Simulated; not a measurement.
# NiP3: one candidate structure, part 2 of 3

Where does NiP3 go from the start given, structure listed in a database for this formula (Im-3, No. 204)?

DFT r2SCAN, scalar-relativistic, plane waves, PAW.

### 3 The relaxation

input.yaml

```yaml
crystal:
  lattice:
    - [-3.8942848763, 3.8942848763, 3.8942848763]
    - [3.8942848763, -3.8942848763, 3.8942848763]
    - [3.8942848763, 3.8942848763, -3.8942848763]
  atoms:
    - { symbol: Ni, position: [0.5, 0.0, 0.0] }
    - { symbol: Ni, position: [0.5, 0.5, 0.5] }
    - { symbol: Ni, position: [0.0, 0.5, 0.0] }
    - { symbol: Ni, position: [0.0, 0.0, 0.5] }
    - { symbol: P, position: [0.14219963, 0.78597245, 0.64377281] }
    - { symbol: P, position: [0.14219963, 0.49842682, 0.35622719] }
    - { symbol: P, position: [0.85780037, 0.50157318, 0.64377281] }
    - { symbol: P, position: [0.35622719, 0.14219963, 0.49842682] }
    - { symbol: P, position: [0.85780037, 0.21402755, 0.35622719] }
    - { symbol: P, position: [0.64377281, 0.14219963, 0.78597245] }
    - { symbol: P, position: [0.50157318, 0.64377281, 0.85780037] }
    - { symbol: P, position: [0.64377281, 0.85780036, 0.50157318] }
    - { symbol: P, position: [0.49842682, 0.35622719, 0.14219963] }
    - { symbol: P, position: [0.35622719, 0.85780036, 0.21402755] }
    - { symbol: P, position: [0.21402755, 0.35622719, 0.85780037] }
    - { symbol: P, position: [0.78597245, 0.64377281, 0.14219963] }
basis:
  ecutwfc: 500
kpoints:
  mp_grid: { grid: [8, 8, 8] }
hamiltonian:
  xc: r2scan
scf:
  occupations: { method: gaussian, width: 0.1 }
output:
  forces: true
  stress: true
  eigenvalues: true
relax:
  adjacent_minimum: "off"
  f_tol: 0.01
  max_steps: 80
  cell: { stress_tol: 0.05 }
```

Run with:

```console
dft run input.yaml --threads 4 --pin off --max-ram 8192MiB --backend cpu --events-out ev --progress --plain --runs-dir out
```

What it wrote:

```text
Warning: RAYON_NUM_THREADS=4 ignored (pool sized by the plan → 4); use --threads N
Engine: dft, aarch64-unknown-linux-gnu
Pseudopotentials: kind: paw
Pseudopotential: Ni, paw, valence charge 18, recommended cutoff 500 eV (meta_gga), Ni.paw
Pseudopotential: P, paw, valence charge 5, recommended cutoff 500 eV (meta_gga), P.paw
Functional definition: r2SCAN
  parameter k0 = 0.174
  parameter k1 = 0.065
  parameter a1 = 4.9479
  exchange = r2scan_x(k0 = k0, k1 = k1, a1 = a1)
  correlation = r2scan_c
Crystal: 16 atoms, lattice volume = 236.234 Å³
Basis set: ecut = 500 eV, 5979 PW (Γ), exchange–correlation on 200×200×200 points (64 copies of the dense FFT grid, shifted against one another)
Bands: 82, of which v1, the nominal top of the filled ones, is band 66 counted from 1 (65 counted from 0)
Symmetry: 24 space group operations
Space group: Im-3 (ITA 204), of the structure as read, at distance tolerance 6.2e-5 Å
k-points: 35 of 512
Non-local potential: Ni, projectors of the file, l = 0: 3, l = 1: 2, l = 2: 3, l = 3: 1
Non-local potential: P, projectors of the file, l = 0: 2, l = 1: 2, l = 2: 2
PAW form: soft (Blöchl's): semilocal exchange-correlation on the pseudo side does not see the compensation charge
PAW frozen core: Ni, regenerated for the run's functional (the file was generated under x = pbe(κ = 0.804, μ = 0.2195149727645171), c = pbe(β = 0.06672455060314922))
PAW frozen core: P, regenerated for the run's functional (the file was generated under x = pbe(κ = 0.804, μ = 0.2195149727645171), c = pbe(β = 0.06672455060314922))
PAW one-centre angular grid: Ni, 590 points (default); XC on 160 Gauss nodes
PAW one-centre angular grid: P, 302 points (default); XC on 160 Gauss nodes
Initial density: superposition of atomic densities (neutral atoms: chi_scale 0, normalization atom), corrected by the library's trained network
Initial wavefunctions: pseudopotential atomic-orbital guess
Functional: x = r2scan, c = r2scan; τ floored in thin density (d = 2e-4 eV/Å³)
SCF iter   1: F=—  HF=-32496.159554 eV  |F-HF|=—  |Δ(HF+E_count)|=         —  Δρ=2.18e-2  dr2=9.93e-1  dr2_τ=2.73e-1  ethr=1.77e-3  ⟨swp⟩=9.0  Hψ=14208  notcnv=0  defer=18
preconditioner: auto → LDOS  [metal: Δε(μ)=0.007 eV  Ē_g=8.493 eV  σ=0.100 eV  W_gap=0.04  n_scr=54 (ndim 8)  ℏωp=24.2 eV  f_vac=0.032  D(μ)=7.72/eV (n_scr^D=54)  β→1.0]
SCF iter   2: F=—  HF=-32496.485100 eV  |F-HF|=—  |Δ(HF+E_count)|=   3.26e-1  Δρ=6.47e-3  dr2=8.94e-2  dr2_τ=1.96e-3  ethr=7.52e-4  ⟨swp⟩=2.8  Hψ=5153  notcnv=0  defer=252
SCF iter   3: F=—  HF=-32496.491853 eV  |F-HF|=—  |Δ(HF+E_count)|=   6.75e-3  Δρ=4.68e-3  dr2=3.86e-2  dr2_τ=2.23e-4  ethr=6.77e-5  ⟨swp⟩=2.0  Hψ=3947  notcnv=0  defer=252
SCF iter   4: F=—  HF=-32496.488948 eV  |F-HF|=—  |Δ(HF+E_count)|=   2.90e-3  Δρ=2.06e-3  dr2=5.74e-3  dr2_τ=3.15e-5  ethr=2.93e-5  ⟨swp⟩=2.0  Hψ=4132  notcnv=0  defer=252
SCF iter   5: F=—  HF=-32496.487855 eV  |F-HF|=—  |Δ(HF+E_count)|=   1.09e-3  Δρ=3.48e-4  dr2=2.33e-4  dr2_τ=7.25e-6  ethr=4.35e-6  ⟨swp⟩=2.0  Hψ=4678  notcnv=0  defer=252
SCF iter   6: F=—  HF=-32496.487866 eV  |F-HF|=—  |Δ(HF+E_count)|=   1.09e-5  Δρ=1.26e-4  dr2=3.52e-5  dr2_τ=6.11e-7  ethr=1.77e-7  ⟨swp⟩=2.0  Hψ=4630  notcnv=0  defer=252
SCF iter   7: F=—  HF=-32496.487804 eV  |F-HF|=—  |Δ(HF+E_count)|=   6.24e-5  Δρ=8.13e-5  dr2=1.18e-5  dr2_τ=9.76e-8  ethr=2.67e-8  ⟨swp⟩=2.0  Hψ=4094  notcnv=0  defer=252
SCF iter   8: F=—  HF=-32496.487804 eV  |F-HF|=—  |Δ(HF+E_count)|=   2.05e-7  Δρ=1.10e-5  dr2=3.21e-7  dr2_τ=4.82e-9  ethr=8.97e-9  ⟨swp⟩=2.2  Hψ=3534  notcnv=0  defer=252
SCF iter   9: F=-32496.487804 eV  HF=-32496.487804 eV  |F-HF|=8.73e-9  |Δ(HF+E_count)|=   9.68e-8  Δρ=2.49e-6  dr2=8.74e-9  dr2_τ=2.80e-10  ethr=7.58e-11  ⟨swp⟩=12.7  Hψ=15169  notcnv=0
SCF 1 converged in 9 iterations: F = -32496.487804 eV  dr2 = 8.74e-9
relax step   1: F+E_penalty+E_count = -32496.48780369 eV  Δ(F+E_penalty+E_count) = +0.000e0 eV  max|allowed force component| = 8.011e-2 eV/Å  Δτ_max = 0.0000 Å  P = +0.484 GPa  Ω = 236.234 Å³  (9 SCF iters, dr2 threshold 1.00e-7 eV, accepted)
Crystal: 16 atoms, lattice volume = 236.637 Å³
Initial density: handed on by an earlier stage of this run
Initial wavefunctions: those handed on with the density
iter 1 solved again at ethr=8.27e-8 eV; its pass at ethr=3.10e-3 eV (dr2=1.09e-4 eV) is discarded
SCF iter   1: F=—  HF=-32496.490153 eV  |F-HF|=—  |Δ(HF+E_count)|=         —  Δρ=2.42e-4  dr2=1.33e-4  dr2_τ=2.36e-4  ethr=8.27e-8  ⟨swp⟩=3.2  Hψ=13448  notcnv=0
preconditioner: auto → LDOS  [metal: Δε(μ)=0.011 eV  Ē_g=8.406 eV  σ=0.100 eV  W_gap=0.06  n_scr=54 (ndim 8)  ℏωp=24.1 eV  f_vac=0.033  D(μ)=7.81/eV (n_scr^D=54)  β→1.0]
SCF iter   2: F=—  HF=-32496.490493 eV  |F-HF|=—  |Δ(HF+E_count)|=   3.40e-4  Δρ=1.14e-4  dr2=4.83e-5  dr2_τ=7.33e-7  ethr=8.27e-8  ⟨swp⟩=2.0  Hψ=4647  notcnv=0
SCF iter   3: F=—  HF=-32496.490484 eV  |F-HF|=—  |Δ(HF+E_count)|=   9.06e-6  Δρ=7.43e-5  dr2=9.24e-6  dr2_τ=8.77e-8  ethr=3.66e-8  ⟨swp⟩=2.0  Hψ=4542  notcnv=0
SCF iter   4: F=—  HF=-32496.490483 eV  |F-HF|=—  |Δ(HF+E_count)|=   6.01e-7  Δρ=2.00e-5  dr2=5.89e-7  dr2_τ=1.92e-8  ethr=4.43e-10  ⟨swp⟩=7.0  Hψ=16764  notcnv=0
SCF iter   5: F=-32496.490483 eV  HF=-32496.490484 eV  |F-HF|=1.67e-7  |Δ(HF+E_count)|=   8.41e-8  Δρ=9.91e-6  dr2=2.32e-7  dr2_τ=1.26e-9  ethr=4.43e-10  ⟨swp⟩=5.1  Hψ=11652  notcnv=0
SCF 2 converged in 5 iterations: F = -32496.490483 eV  dr2 = 2.32e-7
relax step   2: F+E_penalty+E_count = -32496.49048339 eV  Δ(F+E_penalty+E_count) = -2.680e-3 eV  max|allowed force component| = 3.518e-2 eV/Å  Δτ_max = 0.0022 Å  P = +0.185 GPa  Ω = 236.637 Å³  energy of the carried Pulay correction = -1.524e-4 eV  (5 SCF iters, dr2 threshold 5.85e-7 eV, accepted)
Crystal: 16 atoms, lattice volume = 236.903 Å³
Basis set: ecut = 500 eV, 6051 PW (Γ), exchange–correlation on 200×200×200 points (64 copies of the dense FFT grid, shifted against one another)
iter 1 solved again at ethr=6.42e-8 eV; its pass at ethr=3.10e-3 eV (dr2=8.47e-5 eV) is discarded
SCF iter   1: F=—  HF=-32496.490987 eV  |F-HF|=—  |Δ(HF+E_count)|=         —  Δρ=2.09e-4  dr2=1.03e-4  dr2_τ=1.42e-4  ethr=6.42e-8  ⟨swp⟩=3.0  Hψ=13060  notcnv=0
preconditioner: auto → LDOS  [metal: Δε(μ)=0.012 eV  Ē_g=8.397 eV  σ=0.100 eV  W_gap=0.07  n_scr=54 (ndim 8)  ℏωp=24.1 eV  f_vac=0.033  D(μ)=7.79/eV (n_scr^D=54)  β→1.0]
SCF iter   2: F=—  HF=-32496.491166 eV  |F-HF|=—  |Δ(HF+E_count)|=   1.80e-4  Δρ=1.15e-4  dr2=4.20e-5  dr2_τ=6.48e-7  ethr=6.42e-8  ⟨swp⟩=2.0  Hψ=4648  notcnv=0
SCF iter   3: F=—  HF=-32496.491158 eV  |F-HF|=—  |Δ(HF+E_count)|=   8.63e-6  Δρ=7.40e-5  dr2=8.16e-6  dr2_τ=6.27e-8  ethr=3.18e-8  ⟨swp⟩=2.0  Hψ=4547  notcnv=0
SCF iter   4: F=—  HF=-32496.491157 eV  |F-HF|=—  |Δ(HF+E_count)|=   6.92e-7  Δρ=1.31e-5  dr2=3.37e-7  dr2_τ=1.41e-8  ethr=6.18e-9  ⟨swp⟩=2.0  Hψ=4177  notcnv=0
SCF iter   5: F=—  HF=-32496.491157 eV  |F-HF|=—  |Δ(HF+E_count)|=   1.19e-7  Δρ=7.27e-6  dr2=1.14e-7  dr2_τ=7.08e-10  ethr=6.50e-11  ⟨swp⟩=7.7  Hψ=14543  notcnv=0
SCF iter   6: F=—  HF=-32496.491157 eV  |F-HF|=—  |Δ(HF+E_count)|=   1.95e-8  Δρ=7.44e-6  dr2=8.76e-8  dr2_τ=3.27e-10  ethr=6.50e-11  ⟨swp⟩=4.0  Hψ=8950  notcnv=0
SCF iter   7: F=-32496.491157 eV  HF=-32496.491157 eV  |F-HF|=4.93e-9  |Δ(HF+E_count)|=   7.21e-9  Δρ=1.79e-6  dr2=5.02e-9  dr2_τ=2.39e-11  ethr=6.50e-11  ⟨swp⟩=4.0  Hψ=9565  notcnv=0
SCF 3 converged in 7 iterations: F = -32496.491157 eV  dr2 = 5.02e-9
relax step   3: F+E_penalty+E_count = -32496.49115730 eV  Δ(F+E_penalty+E_count) = -6.739e-4 eV  max|allowed force component| = 3.553e-3 eV/Å  Δτ_max = 0.0020 Å  P = -0.025 GPa  Ω = 236.903 Å³  energy of the carried Pulay correction = -2.531e-4 eV  (7 SCF iters, dr2 threshold 8.58e-8 eV, accepted)
Initial wavefunctions: pseudopotential atomic-orbital guess (no wavefunctions were taken with the density)
iter 1 solved again at ethr=6.18e-6 eV; its pass at ethr=3.10e-3 eV (dr2=8.15e-3 eV) is discarded
SCF iter   1: F=—  HF=-32496.491441 eV  |F-HF|=—  |Δ(HF+E_count)|=         —  Δρ=5.72e-5  dr2=1.74e-7  dr2_τ=2.16e-8  ethr=6.18e-6  ⟨swp⟩=2.7  Hψ=19719  notcnv=0
eigensolver tolerance schedule: the retry pair's looser diagonalisation over-reported the residual by 46795.68 of it (diagonalisation noise at an unbounded share of the residual, at the tolerance the schedule requests for it); recorded, not acted on — ethr = c·dr2/N_el stays at c = 1.0e-1
preconditioner: auto → LDOS  [metal: Δε(μ)=0.012 eV  Ē_g=8.398 eV  σ=0.100 eV  W_gap=0.07  n_scr=54 (ndim 8)  ℏωp=24.1 eV  f_vac=0.033  D(μ)=7.79/eV (n_scr^D=54)  β→1.0]
SCF iter   2: F=—  HF=-32496.491432 eV  |F-HF|=—  |Δ(HF+E_count)|=   8.23e-6  Δρ=4.07e-5  dr2=2.85e-6  dr2_τ=9.20e-9  ethr=1.32e-10  ⟨swp⟩=4.7  Hψ=9251  notcnv=0
SCF iter   3: F=—  HF=-32496.491432 eV  |F-HF|=—  |Δ(HF+E_count)|=   2.89e-7  Δρ=1.21e-5  dr2=3.74e-7  dr2_τ=4.01e-9  ethr=1.32e-10  ⟨swp⟩=2.0  Hψ=5218  notcnv=0
SCF iter   4: F=—  HF=-32496.491432 eV  |F-HF|=—  |Δ(HF+E_count)|=   1.10e-8  Δρ=1.39e-5  dr2=2.97e-7  dr2_τ=9.50e-10  ethr=1.32e-10  ⟨swp⟩=2.0  Hψ=4294  notcnv=0
SCF iter   5: F=—  HF=-32496.491432 eV  |F-HF|=—  |Δ(HF+E_count)|=   4.08e-8  Δρ=1.39e-6  dr2=4.40e-9  dr2_τ=8.79e-11  ethr=1.32e-10  ⟨swp⟩=2.0  Hψ=4117  notcnv=0
SCF iter   6: F=-32496.491432 eV  HF=-32496.491432 eV  |F-HF|=1.71e-10  |Δ(HF+E_count)|=  6.91e-11  Δρ=3.31e-7  dr2=1.32e-10  dr2_τ=1.05e-11  ethr=1.00e-12  ⟨swp⟩=6.4  Hψ=16690  notcnv=0
SCF 4 converged in 6 iterations: F = -32496.491432 eV  dr2 = 1.32e-10
relax step   4: F+E_penalty+E_count = -32496.49143214 eV  Δ(F+E_penalty+E_count) = -2.748e-4 eV  max|allowed force component| = 3.557e-3 eV/Å  Δτ_max = 0.0000 Å  P = -0.024 GPa  Ω = 236.903 Å³  stress off target by 2.45e-2 GPa  SCF on the basis re-selected at this cell (its energy is not comparable with the rows above)  (6 SCF iters)
basis re-selected at this cell: Δ(F+E_penalty+E_count) = -2.748e-4 eV, ΔP = +0.001 GPa vs the last step (what re-selecting the basis moved, of the pressure what is left beyond the Pulay correction that the steps carried, after the strain that the cell walked since its last selection, with what the two solves' SCF thresholds leave and, on support functions, any second-order correction that the steps lacked; it is no measure of the basis error at this ecutwfc). This SCF's stress stands 2.45e-2 GPa from its target on what of the cell is left free (relax.cell.stress_tol is 5.00e-2 GPa) and its largest allowed force component is 3.56e-3 eV/Å (relax.f_tol is 1.00e-2 eV/Å): within both
SCF converged after 6 iterations
Free energy (F): -32496.491432 eV
Harris-Foulkes:  -32496.491432 eV  (|F-HF|=1.71e-10)
Internal energy: -32496.452488 eV  (E = F + TS)
E sigma→0 (E₀):  -32496.471960 eV
Entropy (-TS):   -0.038944 eV (-2.434 meV/atom)
Fermi energy:    11.337372 eV
--- Per-component energies (eV) ---
  E_band       = -1567.576713
  E_kinetic    = 1992.092944
  E_local      = -21434.517462  (includes V_loc(G=0)·N_el)
  E_nonlocal   = 2935.344352
  E_hartree    = 9224.338020
  E_xc         = -1028.911520
  E_vxc        = -1271.039310  (∫ρ·V_xc dr)
  E_paw        = -13471.566710  (= ΣΔE_a)
  E_vpaw       = -2310.710775  (= ΣTr[D̂ρ^β])
  E_aug_tail   = 0.000925  (compensation charges beyond the density's cutoff)
  E_vtau       = 72.578126  (kinetic-family band-sum trace: ∫τ·v_τ [+ j·A + Jᵃ·Aᵃ] dr)
  E_ewald      = -10710.942657
  E_core_change = -2.290380  (= ΣΔE_core)
  E_smearing   = -0.038944  (= −TS)
  E_closure    = 0.000000  (closes the sum)
  Σ components = -32496.491432   (vs F -32496.491432, Δ=0.00e0)
--- Forces (eV/Å), atoms counted from 1 ---
  atom   1  Ni     0.00000000    -0.00000000     0.00000000
  atom   2  Ni     0.00000000     0.00000000    -0.00000000
  atom   3  Ni     0.00000000    -0.00000000     0.00000000
  atom   4  Ni     0.00000000    -0.00000000     0.00000000
  atom   5  P      0.00214311    -0.00000000     0.00355688
  atom   6  P     -0.00214311     0.00000000     0.00355688
  atom   7  P      0.00214311     0.00000000    -0.00355688
  atom   8  P      0.00355688    -0.00214311    -0.00000000
  atom   9  P     -0.00214311     0.00000000    -0.00355688
  atom  10  P      0.00355688     0.00214311     0.00000000
  atom  11  P     -0.00000000    -0.00355688     0.00214311
  atom  12  P     -0.00355688     0.00214311     0.00000000
  atom  13  P      0.00000000     0.00355688    -0.00214311
  atom  14  P     -0.00355688    -0.00214311     0.00000000
  atom  15  P     -0.00000000    -0.00355688    -0.00214311
  atom  16  P      0.00000000     0.00355688     0.00214311
  max |Σ_I F_I| component: 5.59e-17 eV/Å
--- Stress (GPa, compression-positive) ---
       -0.024480      -0.000000       0.000000
       -0.000000      -0.024480       0.000000
        0.000000       0.000000      -0.024480
  P = ⅓ Tr σ = -0.0245 GPa (-0.245 kbar)
--- Band table (eV; the first three rows and the last of 35) ---
  k-point 0: bands = ["-96.7588", "-96.7588", "-96.7588", "-96.7588", "-55.7145", "-55.7145", "-55.7145", "-55.7143", "-55.7143", "-55.7143", "-55.7141", "-55.7141", "-55.5787", "-55.5787", "-55.5787", "-55.5785", "-5.3624", "-3.1617", "-3.1617", "-1.0137", "-1.0137", "-1.0137", "-0.5022", "-0.5022", "-0.5022", "1.1652", "1.1652", "1.1652", "3.7968", "4.3753", "4.3753", "5.0523", "5.8646", "5.8646", "5.8646", "5.9056", "5.9056", "5.9056", "6.5522", "6.5522", "6.6591", "6.6591", "6.6591", "7.8286", "7.8286", "7.8286", "7.9049", "7.9049", "7.9049", "8.1556", "8.1556", "8.1556", "8.3296", "8.3296", "8.3296", "8.5142", "8.5142", "8.5142", "8.7138", "8.7138", "8.9802", "9.6135", "9.6135", "10.6639", "10.6639", "11.3404", "11.3404", "11.3404", "11.7706", "12.8782", "12.8782", "12.8782", "13.1026", "13.1026", "13.1026", "15.0397", "15.0397", "15.0397", "15.4217", "15.8982", "15.8982", "15.8982"]
  k-point 1: bands = ["-96.7588", "-96.7588", "-96.7588", "-96.7588", "-55.7145", "-55.7145", "-55.7145", "-55.7143", "-55.7143", "-55.7143", "-55.7141", "-55.7141", "-55.5787", "-55.5787", "-55.5787", "-55.5785", "-5.3033", "-3.2720", "-3.1993", "-1.0726", "-1.0397", "-0.9552", "-0.6083", "-0.6081", "-0.4351", "1.3035", "1.3764", "1.4295", "3.8654", "4.1985", "4.3235", "4.7817", "5.6128", "5.6141", "5.7795", "6.0183", "6.1110", "6.2014", "6.5476", "6.6370", "6.7213", "6.7432", "6.7760", "7.5299", "7.5661", "7.7739", "7.8446", "7.9499", "8.0631", "8.1157", "8.1512", "8.2114", "8.2985", "8.3094", "8.3754", "8.4969", "8.5682", "8.6421", "8.6980", "8.7865", "8.9744", "9.3085", "9.3986", "10.6632", "10.7496", "11.0604", "11.5136", "11.7159", "11.8277", "12.5818", "12.8077", "12.9689", "13.2228", "13.2598", "13.4382", "14.7088", "14.8496", "14.9888", "15.6509", "15.7470", "15.7940", "15.9713"]
  k-point 2: bands = ["-96.7588", "-96.7588", "-96.7588", "-96.7588", "-55.7145", "-55.7145", "-55.7144", "-55.7143", "-55.7143", "-55.7143", "-55.7142", "-55.7142", "-55.5787", "-55.5787", "-55.5787", "-55.5785", "-5.1306", "-3.5676", "-3.2822", "-1.1965", "-1.1813", "-0.8226", "-0.8066", "-0.6637", "-0.2479", "1.6417", "1.8680", "1.9189", "3.7130", "3.8791", "4.3975", "4.7776", "5.2685", "5.3326", "5.5005", "5.9817", "6.0868", "6.2265", "6.5308", "6.5637", "6.8977", "7.0129", "7.1533", "7.3843", "7.5362", "7.5646", "7.7223", "7.9063", "7.9751", "8.1492", "8.1932", "8.2185", "8.3027", "8.3029", "8.4569", "8.5072", "8.5638", "8.5768", "8.6742", "8.9287", "8.9491", "9.0521", "9.1596", "10.4387", "10.6895", "10.9395", "11.7268", "11.9287", "12.3800", "12.4166", "12.8762", "13.0531", "13.1017", "13.6301", "13.8736", "14.1845", "14.3793", "14.9752", "15.1781", "15.5740", "15.6802", "15.8084"]
  k-point 34: bands = ["-96.7588", "-96.7588", "-96.7588", "-96.7588", "-55.7145", "-55.7145", "-55.7143", "-55.7143", "-55.7143", "-55.7142", "-55.7142", "-55.7142", "-55.5788", "-55.5786", "-55.5786", "-55.5786", "-4.2677", "-4.2677", "-2.9928", "-2.1606", "-2.1606", "-2.1606", "0.1261", "0.1261", "0.1261", "2.4491", "2.4491", "2.4491", "4.2078", "5.1082", "5.1082", "5.1082", "5.4240", "5.5314", "5.5314", "5.8064", "5.8064", "5.8064", "6.7357", "6.7357", "6.7719", "7.0887", "7.0887", "7.2693", "7.2693", "7.2693", "7.3452", "7.3452", "7.3452", "7.8531", "7.8531", "7.8531", "8.0895", "8.0895", "8.0895", "8.3025", "8.3025", "8.4469", "8.4469", "8.4469", "8.4477", "9.0207", "9.0207", "9.0207", "10.6164", "10.6164", "10.6164", "11.4633", "11.4633", "11.4633", "13.3847", "13.3847", "13.3847", "15.4072", "15.4072", "15.4072", "15.5294", "16.1249", "16.1249", "16.3593", "16.3593", "16.3593"]
--- Relaxed structure (3 steps of the walk, 3 accepted, 1 SCFs on fresh bases) ---
  F+E_penalty+E_count = -32496.49143214 eV   max|allowed force component| = 3.557e-3 eV/Å   (the final SCF, on the basis selected at the relaxed cell)
  cell:  # Å, volume = 236.9035 Å³
    - [-3.897957980364668, 3.897957980364668, 3.897957980364668]
    - [3.897957980364668, -3.897957980364668, 3.897957980364668]
    - [3.897957980364668, 3.897957980364668, -3.897957980364668]
  atoms:
    - { symbol: Ni, position: [0.5, 0.0, 0.0] }
    - { symbol: Ni, position: [0.5, 0.5, 0.5] }
    - { symbol: Ni, position: [0.0, 0.5, 0.0] }
    - { symbol: Ni, position: [0.0, 0.0, 0.5] }
    - { symbol: P, position: [0.14255319726486643, 0.7867281976624312, 0.6441750003975648] }
    - { symbol: P, position: [0.14255319726486645, 0.4983781968673015, 0.35582499960243513] }
    - { symbol: P, position: [0.8574468027351335, 0.5016218031326986, 0.6441750003975649] }
    - { symbol: P, position: [0.3558249996024351, 0.14255319726486645, 0.49837819686730145] }
    - { symbol: P, position: [0.8574468027351334, 0.2132718023375687, 0.35582499960243513] }
    - { symbol: P, position: [0.6441750003975648, 0.14255319726486643, 0.7867281976624314] }
    - { symbol: P, position: [0.5016218031326986, 0.6441750003975649, 0.8574468027351334] }
    - { symbol: P, position: [0.6441750003975649, 0.8574468027351334, 0.5016218031326984] }
    - { symbol: P, position: [0.49837819686730145, 0.3558249996024351, 0.14255319726486643] }
    - { symbol: P, position: [0.3558249996024351, 0.8574468027351334, 0.2132718023375687] }
    - { symbol: P, position: [0.2132718023375687, 0.35582499960243513, 0.8574468027351334] }
    - { symbol: P, position: [0.7867281976624314, 0.6441750003975648, 0.14255319726486643] }
```

Run time: 2.2 min. Hardware: 4 threads of Arm Neoverse V1, shared host; peak memory 1.7 GiB.

The steps of the relaxation:

```csv
step,E - E(step 1) (eV/cell),largest force component (eV/Å),pressure (GPa),volume (Å³)
1,0.0000,0.0801,0.48,236.23
2,-0.0027,0.0352,0.19,236.64
3,-0.0034,0.0036,-0.03,236.90
4,-0.0036,0.0036,-0.02,236.90
```

Step 1 is the start. Step 4 repeats the geometry before it on a plane-wave basis chosen anew for that cell, so its energy need not be comparable with the rows above.

Lengths and angles in the start's conventional setting:

|  | before | after | change |
| --- | --- | --- | --- |
| a (Å) | 7.789 | 7.796 | +0.1 % |
| b (Å) | 7.789 | 7.796 | +0.1 % |
| c (Å) | 7.789 | 7.796 | +0.1 % |
| volume (Å³/atom) | 14.76 | 14.81 | +0.3 % |
| shortest distance (Å) | 2.215 | 2.223 | +0.3 % |
| space group (0.01 Å) | Im-3 | Im-3 | same |

Forces and stress were held to the start's 24 operations: a distortion of lower symmetry was not tested.

(Part 2 of 3 ends here.)
